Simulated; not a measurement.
This script for an SCF with error handling of LiYSe2, space group R-3m with the Python package of the program (0.2.0) holds a mistake.

The script reads `POSCAR_liyse2`:
```text
LiYSe2
1.0
   2.02965769    1.17182341    6.45391050
  -2.02965769    1.17182341    6.45391050
   0.00000000   -2.34364682    6.45391050
Li Y Se
1 1 2
Direct
   0.50000000    0.50000000    0.50000000
   0.00000000    0.00000000    0.00000000
   0.75108228    0.75108228    0.75108228
   0.24891772    0.24891772    0.24891772
```

`robust_liyse2.py`
```python
"""Stop the SCF of LiYSe2 from a callback once the residual is small."""

from dataclasses import dataclass

import dft as az
from ase.io import read


@dataclass(frozen=True)
class Settings:
    functional: str = "pbe"
    cutoff_ev: int = 470
    filling: str = "Fixed"


opts = Settings()


def main() -> None:
    atoms = read("old_POSCAR_liyse2", format="vasp")
    structure = az.Crystal.from_ase(atoms)

    setup = structure.calculation()
    setup = setup.functional(opts.functional)
    setup = setup.kpoints(5)
    setup = setup.basis(opts.cutoff_ev)
    setup = setup.occupations(opts.filling)

    token = az.CancelToken()


    def watch(event):
        if event["event"] == "scf_iter":
            row = event["data"]
            print(f"iteration {row['iter']:2d}  Harris-Foulkes {row['harris_foulkes_ev']:.5f} eV  residual {row['dr2_ev']:.2e} eV")
            if row["dr2_ev"] < 1e-2:
                token.cancel()


    try:
        setup.session().plan().execute(on_event=watch, cancel=token)
        print("finished before the stop was seen")
    except az.CancelledError:
        print("stopped by the token")


if __name__ == "__main__":
    main()
```

```console
$ python robust_liyse2.py
Traceback (most recent call last):
  File "robust_liyse2.py", line 48, in <module>
    main()
    ~~~~^^
  File "robust_liyse2.py", line 20, in main
    atoms = read("old_POSCAR_liyse2", format="vasp")
  ...
FileNotFoundError: [Errno 2] No such file or directory: 'old_POSCAR_liyse2'
$ echo $?
1
```
(Library frames cut from the traceback.)

What is wrong, and how is it mended?

The fault: the structure file's name is wrong. The correction:

```diff
--- before
+++ after
@@ -19,3 +19,3 @@
 def main() -> None:
-    atoms = read("old_POSCAR_liyse2", format="vasp")
+    atoms = read("POSCAR_liyse2", format="vasp")
     structure = az.Crystal.from_ase(atoms)
```

The mended script runs so:

```console
$ python robust_liyse2.py
iteration  1  Harris-Foulkes -14998.37209 eV  residual 7.38e-04 eV
stopped by the token
```

What to keep in mind:
- Absolute energies stand on the zero of these potentials, so only differences at equal settings mean something. A total without «per atom» is that of the cell as typed.
- The structure comes from a database of computed cells and needn't be a stable or known phase.
- Timing: 2.6 s on 1 thread of Arm Neoverse V1 (shared host), peak memory 0.45 GiB.

(Lines on the test bed's own set-up are left out of the output.)
